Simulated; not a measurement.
# Ge: symmetry broken, then relaxed

This session takes Ge and sets out to break the symmetry and see whether a relaxation comes back and disturb the structure and relax it again.

Method: DFT PBEsol, scalar-relativistic, plane waves, PAW.

4 further runs of the same task are left out: 2 that didn't finish, 2 set aside as unsound or not needed.

**1. Starting point**

The structure is tetragonal, space group I4_1/amd (No. 141). The conventional cell has a = 5.126 Å, b = 5.126 Å, c = 2.794 Å, α = 90.00°, β = 90.00°, γ = 90.00°. Ge (site symmetry -4m2) has 6 Ge at 2.66 to 2.79 Å as nearest neighbours.

As a file:

```cif
data_structure
_symmetry_space_group_name_H-M 'I4_1/amd:1'
_symmetry_Int_Tables_number 141
_cell_length_a 5.1259
_cell_length_b 5.1259
_cell_length_c 2.7936
_cell_angle_alpha 90.000
_cell_angle_beta 90.000
_cell_angle_gamma 90.000
_cell_volume 73.40
loop_
_atom_site_label
_atom_site_type_symbol
_atom_site_symmetry_multiplicity
_atom_site_Wyckoff_symbol
_atom_site_fract_x
_atom_site_fract_y
_atom_site_fract_z
_atom_site_occupancy
Ge1 Ge 4 b 0.00000 0.00000 0.50000 1
```

It goes back to an entry of the Materials Project, which need not be the stable form.

It is built from the cell relaxed beforehand with the same method (18.35 Å³/atom).

**2. The undisturbed cell**

File input.yaml:

```yaml
crystal:
  lattice:
    - [0.0, 0.0, -2.7935983145]
    - [-2.5637634424, 2.5621121165, 1.3967991573]
    - [5.1275268848, 5.124224233, 0.0]
  atoms:
    - { symbol: Ge, position: [0.2503537894, 0.25, 0.125] }
    - { symbol: Ge, position: [0.7503537894, 0.25, 0.625] }
    - { symbol: Ge, position: [0.2496462106, 0.75, 0.375] }
    - { symbol: Ge, position: [0.7496462106, 0.75, 0.875] }
basis:
  ecutwfc: 420
kpoints:
  mp_grid: { grid: [14, 14, 6] }
hamiltonian:
  xc: pbesol
scf:
  occupations: { method: gaussian, width: 0.15 }
output:
  forces: true
  stress: true
  eigenvalues: true
```

Launch:

```
dft run input.yaml --threads 2 --pin off --max-ram 5120MiB --backend cpu --events-out ev --progress --plain --runs-dir out
```

What it wrote (excerpt; [...] marks lines left out):

```text
Warning: RAYON_NUM_THREADS=2 ignored (pool sized by the plan → 2); use --threads N
[...]
Pseudopotentials: kind: paw
Pseudopotential: Ge, paw, valence charge 14, recommended cutoff 420 eV (normal), Ge.paw
Functional definition: PBEsol
[...]
Crystal: 4 atoms, lattice volume = 73.401 Å³
Basis set: ecut = 420 eV, 1445 PW (Γ), exchange–correlation on 40×54×100 points (8 copies of the dense FFT grid, shifted against one another)
Bands: 34, of which v1, the nominal top of the filled ones, is band 28 counted from 1 (27 counted from 0)
Symmetry: 8 space group operations
Space group: Imma (ITA 74), of the structure as read, at distance tolerance 4.2e-5 Å
k-points: 324 of 1176
[...]
SCF converged after 6 iterations
Free energy (F): -17013.324059 eV
[...]
E sigma→0 (E₀):  -17013.313128 eV
Entropy (-TS):   -0.021863 eV (-5.466 meV/atom)
Fermi energy:    11.159810 eV
[...]
--- Forces (eV/Å), atoms counted from 1 ---
  atom   1  Ge    -0.00000000     0.00000000    -0.00070416
  atom   2  Ge    -0.00000000     0.00000000    -0.00070416
  atom   3  Ge     0.00000000    -0.00000000     0.00070416
  atom   4  Ge     0.00000000    -0.00000000     0.00070416
[...]
--- Stress (GPa, compression-positive) ---
       -0.486198       0.017135       0.000000
        0.017135      -0.469246      -0.000000
        0.000000      -0.000000       0.822632
  P = ⅓ Tr σ = -0.0443 GPa (-0.443 kbar)
--- Band table (eV; the first three rows and the last of 324) ---
[...]
```

Run time: 13 s. Hardware: 2 threads of Intel Xeon Platinum 8488C (Sapphire Rapids), shared host; peak memory 0.81 GiB.

The cell is repeated 2 times, 4 atoms in all. Reference values: F = -17013.3241 eV; pressure -0.04 GPa; largest force 0.001 eV/Å; gap on the mesh none (metal).

**3. Breaking the symmetry**

A zone-boundary wave of random shape, sigma 0.15 Å. Displacements in the unstrained cell, with the mean shift removed:

| atom | ux (Å) | uy (Å) | uz (Å) |
| --- | --- | --- | --- |
| Ge1 | 0.146 | -0.036 | -0.399 |
| Ge2 | -0.146 | 0.036 | 0.399 |
| Ge3 | 0.133 | -0.007 | 0.136 |
| Ge4 | -0.133 | 0.007 | -0.136 |

**4. The disturbed cell, one point**

File input.yaml:

```yaml
crystal:
  lattice:
    - [0.0, 0.0, -2.7935983145]
    - [-2.5637634424, 2.5621121165, 1.3967991573]
    - [5.1275268848, 5.124224233, 0.0]
  atoms:
    - { symbol: Ge, position: [0.3753048063, 0.2145622129, 0.135777704] }
    - { symbol: Ge, position: [0.6254027725, 0.2854377871, 0.614222296] }
    - { symbol: Ge, position: [0.1872605674, 0.7227913673, 0.3872765635] }
    - { symbol: Ge, position: [0.8120318538, 0.7772086327, 0.8627234365] }
basis:
  ecutwfc: 420
kpoints:
  mp_grid: { grid: [14, 14, 6] }
hamiltonian:
  xc: pbesol
scf:
  occupations: { method: gaussian, width: 0.15 }
output:
  forces: true
  stress: true
  eigenvalues: true
```

Launch:

```
dft run input.yaml --threads 2 --pin off --max-ram 5120MiB --backend cpu --events-out ev --progress --plain --runs-dir out
```

What it wrote (excerpt; [...] marks lines left out):

```text
Warning: RAYON_NUM_THREADS=2 ignored (pool sized by the plan → 2); use --threads N
[...]
Pseudopotentials: kind: paw
Pseudopotential: Ge, paw, valence charge 14, recommended cutoff 420 eV (normal), Ge.paw
Functional definition: PBEsol
[...]
Crystal: 4 atoms, lattice volume = 73.401 Å³
Basis set: ecut = 420 eV, 1445 PW (Γ), exchange–correlation on 40×54×100 points (8 copies of the dense FFT grid, shifted against one another)
[...]
--- Forces (eV/Å), atoms counted from 1 ---
  atom   1  Ge    -0.66505249     0.05795667     0.20631705
  atom   2  Ge     1.00631126    -0.24635569    -0.01616267
  atom   3  Ge    -0.58398901    -0.25862405    -0.37729473
  atom   4  Ge     0.24273333     0.44701959     0.18713969
[...]
--- Stress (GPa, compression-positive) ---
        2.530274       0.736238       0.581043
        0.736238       1.099530       0.380407
        0.581043       0.380407       2.457377
  P = ⅓ Tr σ = 2.0291 GPa (20.291 kbar)
--- Band table (eV; the first three rows and the last of 592) ---
[...]
```

Run time: 50 s. Hardware: 2 threads of Intel Xeon Platinum 8488C (Sapphire Rapids), shared host; peak memory 1.2 GiB.

(Part 1 of 4 ends here.)
